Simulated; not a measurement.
# C3H11BN2O: a spread of methods and bases, part 2 of 2

Gaussian basis; the settings change from run to run. Earlier steps stand in the parts before.

**7. B2GP-PLYP/aug-pcseg-2**

Set apart from the defaults: coordinates scaled by 1.05.

in.yaml

```yaml
crystal:
  periodic: [false, false, false]
  atoms:
    - {symbol: C, position_ang: [1.856088, -1.324935, -0.758216]}
    - {symbol: C, position_ang: [0.903618, -0.117048, -0.357284]}
    - {symbol: C, position_ang: [0.677000, 0.893130, -1.569181]}
    - {symbol: O, position_ang: [-0.388741, -0.691432, 0.085830]}
    - {symbol: B, position_ang: [-1.290361, -0.005701, 0.988752]}
    - {symbol: N, position_ang: [-0.975989, 1.325994, 1.585247]}
    - {symbol: N, position_ang: [-2.564219, -0.712415, 1.293717]}
    - {symbol: H, position_ang: [1.391109, -1.921423, -1.621110]}
    - {symbol: H, position_ang: [2.001760, -2.033263, 0.130652]}
    - {symbol: H, position_ang: [2.883425, -0.940025, -1.092983]}
    - {symbol: H, position_ang: [1.396770, 0.448964, 0.521177]}
    - {symbol: H, position_ang: [1.671253, 1.354874, -1.908516]}
    - {symbol: H, position_ang: [-0.033981, 1.741308, -1.269885]}
    - {symbol: H, position_ang: [0.213297, 0.335949, -2.458770]}
    - {symbol: H, position_ang: [-0.077446, 1.845354, 1.412922]}
    - {symbol: H, position_ang: [-1.606472, 1.798928, 2.283230]}
    - {symbol: H, position_ang: [-2.779046, -1.649807, 0.864710]}
    - {symbol: H, position_ang: [-3.317546, -0.336588, 1.924096]}
basis:
  gaussian: {orbitals: aug-pcseg-2}
hamiltonian: {xc: {name: B2GP-PLYP}}
output: {forces: true}
```

Command:

```
> dft run in.yaml --threads 2 --pin off --events-out ev --progress --plain --max-ram 32768MiB --backend cuda --devices 0, --max-vram 18GiB
```

Standard output:

```text
Functional definition: B2GP-PLYP
  name "B2GP-PLYP"
  cite "Karton, Tarnopolsky, Lamère, Schatz & Martin, J. Phys. Chem. A 112, 12868 (2008) doi:10.1021/jp801805p"
  cite "Becke, Phys. Rev. A 38, 3098 (1988) doi:10.1103/PhysRevA.38.3098"
  cite "Lee, Yang & Parr, Phys. Rev. B 37, 785 (1988) doi:10.1103/PhysRevB.37.785"
  parameter a = 0.65
  parameter c = 0.36
  exchange = (1 - a)*b88_x + a*exact_x
  correlation = (1 - c)*lyp_c + c*(mp2_os + mp2_ss)
3460 factors; integrals over basis functions are off by at most 6.6e-4 eV
mean field evaluation 1: about -8964.9686 eV, gradient 7.4e1 eV
mean field evaluation 2: about -8965.0845 eV, gradient 7.4e1 eV
mean field evaluation 4: about -8976.2238 eV, gradient 5.4e0 eV
mean field evaluation 8: about -8976.3003 eV, gradient 1.4e-1 eV
mean field evaluation 16: about -8976.3003 eV, gradient 5.2e-5 eV
mean field -8976.30034558 eV, -329.8729533451 hartree, gradient 7.0e-6 eV, S^2 0.000000; 0 other end points of the search recorded, 0 dependent functions left out
7 core orbitals not correlated: weight in the atoms' cores, before any rotation towards them, 1.000 or more for the frozen orbitals, at most 0.000 for the correlated occupied ones
reference -8976.30053172 eV, -329.8729601857 hartree; 21, 21 occupied and 547, 547 virtual orbitals, 3460 factors
second order -40.66132766 eV of doubles, -0.00000000 eV of singles
the calculation of the forces begins
Total energy: -8990.93860968 eV, -330.4108996286 hartree
Atom 0 at     1.856088    -1.324935    -0.758216 Å, force    -0.187503    -0.114237    -0.029098 eV/Å
Atom 1 at     0.903618    -0.117048    -0.357284 Å, force     0.153309     0.191839     0.172921 eV/Å
Atom 2 at     0.677000     0.893130    -1.569181 Å, force    -0.135399    -0.075639    -0.074320 eV/Å
Atom 3 at    -0.388741    -0.691432     0.085830 Å, force     0.086771     1.630174     0.806176 eV/Å
Atom 4 at    -1.290361    -0.005701     0.988752 Å, force     0.053342    -0.011015    -0.029689 eV/Å
Atom 5 at    -0.975989     1.325994     1.585247 Å, force     0.004633    -0.193445     0.042637 eV/Å
Atom 6 at    -2.564219    -0.712415     1.293717 Å, force     0.251367     0.052323    -0.136883 eV/Å
Atom 7 at     1.391109    -1.921423    -1.621110 Å, force     0.687596     0.947827     1.332969 eV/Å
Atom 8 at     2.001760    -2.033263     0.130652 Å, force    -0.258622     1.132954    -1.349223 eV/Å
Atom 9 at     2.883425    -0.940025    -1.092983 Å, force    -1.607803    -0.508273     0.528960 eV/Å
Atom 10 at     1.396770     0.448964     0.521177 Å, force    -0.832299    -0.894040    -1.343518 eV/Å
Atom 11 at     1.671253     1.354874    -1.908516 Å, force    -1.481592    -0.748047     0.574759 eV/Å
Atom 12 at    -0.033981     1.741308    -1.269885 Å, force     1.093125    -1.335388    -0.405951 eV/Å
Atom 13 at     0.213297     0.335949    -2.458770 Å, force     0.716508     0.823824     1.398137 eV/Å
Atom 14 at    -0.077446     1.845354     1.412922 Å, force    -1.836625    -1.091012     0.345474 eV/Å
Atom 15 at    -1.606472     1.798928     2.283230 Å, force     1.278193    -0.979225    -1.412839 eV/Å
Atom 16 at    -2.779046    -1.649807     0.864710 Å, force     0.451147     1.922453     0.870976 eV/Å
Atom 17 at    -3.317546    -0.336588     1.924096 Å, force     1.563853    -0.751072    -1.291487 eV/Å
Dipole moment:     0.042563     0.258540     0.127467 e Å
```

Run time: 22 s. Hardware: 1 × H100 (card shared with other runs) with 2 threads of AMD EPYC 7R13, shared host; peak host memory 5.7 GiB.

Largest force 2.164 eV/Å, dipole 1.40 D.

**8. PBE-QIDH/def2-TZVPP**

Options: atoms shaken by 0.03 Å.

in.yaml

```yaml
crystal:
  periodic: [false, false, false]
  atoms:
    - {symbol: C, position_ang: [1.766728, -1.273538, -0.736527]}
    - {symbol: C, position_ang: [0.865224, -0.116701, -0.353507]}
    - {symbol: C, position_ang: [0.648292, 0.814102, -1.517870]}
    - {symbol: O, position_ang: [-0.326733, -0.660046, 0.070898]}
    - {symbol: B, position_ang: [-1.182439, -0.028601, 0.933032]}
    - {symbol: N, position_ang: [-0.898456, 1.284496, 1.597306]}
    - {symbol: N, position_ang: [-2.464538, -0.680898, 1.266250]}
    - {symbol: H, position_ang: [1.301067, -1.837827, -1.546067]}
    - {symbol: H, position_ang: [1.927114, -1.912271, 0.138694]}
    - {symbol: H, position_ang: [2.738544, -0.869276, -1.055463]}
    - {symbol: H, position_ang: [1.322338, 0.361156, 0.506522]}
    - {symbol: H, position_ang: [1.581133, 1.250766, -1.846372]}
    - {symbol: H, position_ang: [-0.068183, 1.659097, -1.197942]}
    - {symbol: H, position_ang: [0.221319, 0.266482, -2.314856]}
    - {symbol: H, position_ang: [-0.122878, 1.678665, 1.370690]}
    - {symbol: H, position_ang: [-1.564609, 1.721270, 2.155951]}
    - {symbol: H, position_ang: [-2.659891, -1.567562, 0.848506]}
    - {symbol: H, position_ang: [-3.146444, -0.274159, 1.816767]}
basis:
  gaussian: {orbitals: def2-TZVPP}
hamiltonian: {xc: {name: PBE-QIDH}}
```

The command is unchanged.

Standard output:

```text
Functional definition: PBE-QIDH
  name "PBE-QIDH"
  cite "Brémond, Sancho-García, Pérez-Jiménez & Adamo, J. Chem. Phys. 141, 031101 (2014) doi:10.1063/1.4890314"
  cite "Perdew, Burke & Ernzerhof, Phys. Rev. Lett. 77, 3865 (1996) doi:10.1103/PhysRevLett.77.3865"
  parameter a = 3^(-1/3)
  parameter c = 1/3
  exchange = (1 - a)*pbe_x + a*exact_x
  correlation = (1 - c)*pbe_c + c*(mp2_os + mp2_ss)
2187 factors; integrals over basis functions are off by at most 1.2e-3 eV
mean field evaluation 1: about -8966.3833 eV, gradient 6.9e1 eV
mean field evaluation 2: about -8966.5956 eV, gradient 6.9e1 eV
mean field evaluation 4: about -8975.8179 eV, gradient 3.9e0 eV
mean field evaluation 8: about -8975.8653 eV, gradient 3.7e-1 eV
mean field evaluation 16: about -8975.8656 eV, gradient 1.3e-4 eV
mean field -8975.86555787 eV, -329.8569751914 hartree, gradient 3.1e-6 eV, S^2 0.000000; 0 other end points of the search recorded, 0 dependent functions left out
7 core orbitals not correlated: weight in the atoms' cores, before any rotation towards them, 1.000 or more for the frozen orbitals, at most 0.000 for the correlated occupied ones
reference -8975.86557329 eV, -329.8569757583 hartree; 21, 21 occupied and 343, 343 virtual orbitals, 2187 factors
second order -39.08898814 eV of doubles, -0.00000000 eV of singles
Total energy: -8988.89523601 eV, -330.3358070312 hartree
```

Wall time 12 s (1 × H100 (card shared with other runs) with 2 threads of AMD EPYC 7R13, shared host); peak host memory 1.7 GiB.

**9. PBEsol/cc-pVDZ**

This run has charge +1, multiplicity 2, a grid of angular degree 23, D3(BJ) with three-body dispersion, the search for lower states set to full.

in.yaml

```yaml
crystal:
  periodic: [false, false, false]
  atoms:
    - {symbol: C, position_ang: [1.767703, -1.261843, -0.722111]}
    - {symbol: C, position_ang: [0.860589, -0.111474, -0.340270]}
    - {symbol: C, position_ang: [0.644762, 0.850600, -1.494458]}
    - {symbol: O, position_ang: [-0.370229, -0.658507, 0.081743]}
    - {symbol: B, position_ang: [-1.228915, -0.005430, 0.941668]}
    - {symbol: N, position_ang: [-0.929513, 1.262852, 1.509759]}
    - {symbol: N, position_ang: [-2.442113, -0.678490, 1.232111]}
    - {symbol: H, position_ang: [1.324866, -1.829927, -1.543914]}
    - {symbol: H, position_ang: [1.906438, -1.936441, 0.124430]}
    - {symbol: H, position_ang: [2.746119, -0.895262, -1.040936]}
    - {symbol: H, position_ang: [1.330257, 0.427585, 0.496359]}
    - {symbol: H, position_ang: [1.591670, 1.290357, -1.817635]}
    - {symbol: H, position_ang: [-0.032363, 1.658388, -1.209414]}
    - {symbol: H, position_ang: [0.203140, 0.319951, -2.341685]}
    - {symbol: H, position_ang: [-0.073758, 1.757480, 1.345640]}
    - {symbol: H, position_ang: [-1.529973, 1.713265, 2.174505]}
    - {symbol: H, position_ang: [-2.646711, -1.571245, 0.823534]}
    - {symbol: H, position_ang: [-3.159568, -0.320560, 1.832472]}
basis:
  gaussian: {orbitals: cc-pVDZ, final_grid: {core_spheres: 8, valence_spheres: 7, degree: 23}}
total_charge: 1
magnetization: {spin_polarized: true, initial_magnetization: 1}
hamiltonian: {xc: {name: PBEsol}, dispersion: d3bjatm}
scf: {lower_state_search: full}
output: {forces: true}
```

Command:

```
> dft run in.yaml --threads 2 --pin off --events-out ev --progress --plain --max-ram 32768MiB --backend cpu
```

Standard output:

```text
Functional definition: PBEsol
  name "PBEsol"
  cite "Perdew et al., Phys. Rev. Lett. 100, 136406 (2008) doi:10.1103/PhysRevLett.100.136406"
  cite "Perdew, Burke & Ernzerhof, Phys. Rev. Lett. 77, 3865 (1996) doi:10.1103/PhysRevLett.77.3865"
  parent pbesol
  exchange = pbesol_x
  correlation = pbesol_c
1863 factors; their error is unknown
mean field evaluation 1: about -8916.4985 eV, gradient 7.5e1 eV
mean field evaluation 2: about -8847.3849 eV, gradient 1.4e2 eV
mean field evaluation 4: about -8938.3525 eV, gradient 2.7e1 eV
mean field evaluation 8: about -8941.7438 eV, gradient 6.9e0 eV
mean field evaluation 16: about -8941.7415 eV, gradient 5.1e0 eV
mean field evaluation 32: about -8941.0225 eV, gradient 1.1e1 eV
mean field evaluation 64: about -8913.6853 eV, gradient 7.9e1 eV
mean field evaluation 96: about -8935.3443 eV, gradient 2.4e1 eV
mean field evaluation 128: about -8938.9913 eV, gradient 2.6e1 eV
mean field evaluation 160: about -8940.8698 eV, gradient 1.3e1 eV
mean field -8941.95411328 eV, -328.6107525888 hartree, gradient 1.7e-5 eV, S^2 0.753093; 11 other end points of the search recorded, 0 dependent functions left out
the calculation of the forces begins
reference -8941.95415727 eV, -328.6107542055 hartree; 28, 27 occupied and 125, 126 virtual orbitals, 1863 factors
Total energy: -8942.10007384 eV, -328.6161165405 hartree
Atom 0 at     1.767703    -1.261843    -0.722111 Å, force    -0.346595     0.518850     0.256542 eV/Å
Atom 1 at     0.860589    -0.111474    -0.340270 Å, force     0.505498    -1.127598    -0.620896 eV/Å
Atom 2 at     0.644762     0.850600    -1.494458 Å, force    -0.244571     0.236419     0.174537 eV/Å
Atom 3 at    -0.370229    -0.658507     0.081743 Å, force    -0.612617    -0.418973     0.045677 eV/Å
Atom 4 at    -1.228915    -0.005430     0.941668 Å, force     1.039513     0.438777    -0.411224 eV/Å
Atom 5 at    -0.929513     1.262852     1.509759 Å, force    -0.630213    -0.759550    -0.121333 eV/Å
Atom 6 at    -2.442113    -0.678490     1.232111 Å, force     0.703094     0.436721    -0.114927 eV/Å
Atom 7 at     1.324866    -1.829927    -1.543914 Å, force    -0.220130    -0.372473    -0.496385 eV/Å
Atom 8 at     1.906438    -1.936441     0.124430 Å, force     0.082174    -0.431219     0.473499 eV/Å
Atom 9 at     2.746119    -0.895262    -1.040936 Å, force     0.485237     0.218981    -0.188939 eV/Å
Atom 10 at     1.330257     0.427585     0.496359 Å, force     0.200085     0.548875     0.675569 eV/Å
Atom 11 at     1.591670     1.290357    -1.817635 Å, force     0.537449     0.190178    -0.018068 eV/Å
Atom 12 at    -0.032363     1.658388    -1.209414 Å, force    -0.375173     0.556878     0.066070 eV/Å
Atom 13 at     0.203140     0.319951    -2.341685 Å, force    -0.274247    -0.379317    -0.392319 eV/Å
Atom 14 at    -0.073758     1.757480     1.345640 Å, force     0.888454     0.526633    -0.250395 eV/Å
Atom 15 at    -1.529973     1.713265     2.174505 Å, force    -0.584336     0.541002     0.707122 eV/Å
Atom 16 at    -2.646711    -1.571245     0.823534 Å, force    -0.242559    -1.150338    -0.540661 eV/Å
Atom 17 at    -3.159568    -0.320560     1.832472 Å, force    -0.911063     0.426155     0.756130 eV/Å
Dipole moment:    -0.785989     0.269252     0.662005 e Å
```

Wall time 19 s (2 threads of AMD EPYC 7R13, shared host); peak memory 0.33 GiB.

Largest force 1.383 eV/Å, ⟨S²⟩ 0.753.

**10. PBE0/pcseg-2**

Set apart from the defaults: charge -1, multiplicity 2, the search for lower states set to off.

in.yaml: that of step 9 with these lines changed.

```diff
@@ -22,7 +22,6 @@
 basis:
-  gaussian: {orbitals: cc-pVDZ, final_grid: {core_spheres: 8, valence_spheres: 7, degree: 23}}
-total_charge: 1
+  gaussian: {orbitals: pcseg-2}
+total_charge: -1
 magnetization: {spin_polarized: true, initial_magnetization: 1}
-hamiltonian: {xc: {name: PBEsol}, dispersion: d3bjatm}
-scf: {lower_state_search: full}
-output: {forces: true}
+hamiltonian: {xc: {name: PBE0}}
+scf: {lower_state_search: off}
```

Command:

```
> dft run in.yaml --threads 2 --pin off --events-out ev --progress --plain --max-ram 32768MiB --backend cuda --devices 0, --max-vram 18GiB
```

Standard output:

```text
Functional definition: PBE0
  name "PBE0"
  cite "Adamo & Barone, J. Chem. Phys. 110, 6158 (1999) doi:10.1063/1.478522"
  cite "Perdew, Burke & Ernzerhof, Phys. Rev. Lett. 77, 3865 (1996) doi:10.1103/PhysRevLett.77.3865"
  parent pbe
  parameter a = 0.25
  parameter kappa = 0.804
  parameter beta = 0.06672455060314922
  exchange = (1 - a)*pbe_x(kappa = kappa, mu = beta*pi^2/3) + a*exact_x
  correlation = pbe_c(beta = beta)
these checks for a lower state are left out or cut short: stability, starts, cluster_reference, orbital_swaps, neighbouring_geometries, increment
1688 factors; their error is unknown
mean field evaluation 1: about -8975.8968 eV, gradient 5.7e1 eV
mean field evaluation 2: about -8967.6411 eV, gradient 6.9e1 eV
mean field evaluation 4: about -8989.0535 eV, gradient 3.8e0 eV
mean field evaluation 8: about -8989.1244 eV, gradient 9.0e-2 eV
mean field evaluation 16: about -8989.1110 eV, gradient 2.1e-3 eV
mean field -8989.11096837 eV, -330.3437350494 hartree, gradient 9.3e-6 eV, S^2 0.750388; 0 other end points of the search recorded, 0 dependent functions left out
reference -8989.11101652 eV, -330.3437368189 hartree; 29, 28 occupied and 335, 336 virtual orbitals, 1688 factors
Total energy: -8989.11101652 eV, -330.3437368189 hartree
Checks for a lower state left out: stability, starts, cluster_reference, orbital_swaps, neighbouring_geometries, increment
```

Wall time 11 s (1 × H100 (card shared with other runs) with 2 threads of AMD EPYC 7R13, shared host); peak host memory 0.9 GiB.

⟨S²⟩ 0.750.

**11. The runs in one table**

```
                level  charge  multiplicity               geometry  functions  energy (eV)   time
   B97M-V/aug-cc-pVTZ       1             2                relaxed        575    -8991.753   21 s
     SPW92/def2-TZVPP       0             1                relaxed        371    -8923.847   10 s
    r2SCANh/def2-TZVP       0             1                 shaken        283    -8970.915   12 s
         B3LYP/6-31G*       0             1  relaxed, point charge        127    -8997.467  5.5 s
            B97/6-31G       1             2                 shaken         85    -8970.793   23 s
B2GP-PLYP/aug-pcseg-2       0             1                 scaled        575    -8990.939   22 s
  PBE-QIDH/def2-TZVPP       0             1                 shaken        371    -8988.895   12 s
       PBEsol/cc-pVDZ       1             2                relaxed        153    -8942.100   19 s
         PBE0/pcseg-2      -1             2                relaxed        364    -8989.111   11 s
```

**12. Summary of results**

The summary covers parts 1 to 2.

| quantity | value |
| --- | --- |
| runs | 9 |
| quickest | B3LYP/6-31G*, 5.5 s |
| slowest | B97/6-31G, 23 s |

In words: The runs differ in state or geometry as well as level, so their energies can't be set against each other. Run time spans a factor of 4, from B3LYP/6-31G* to B97/6-31G. The jobs differ in tasks and options as well as level.
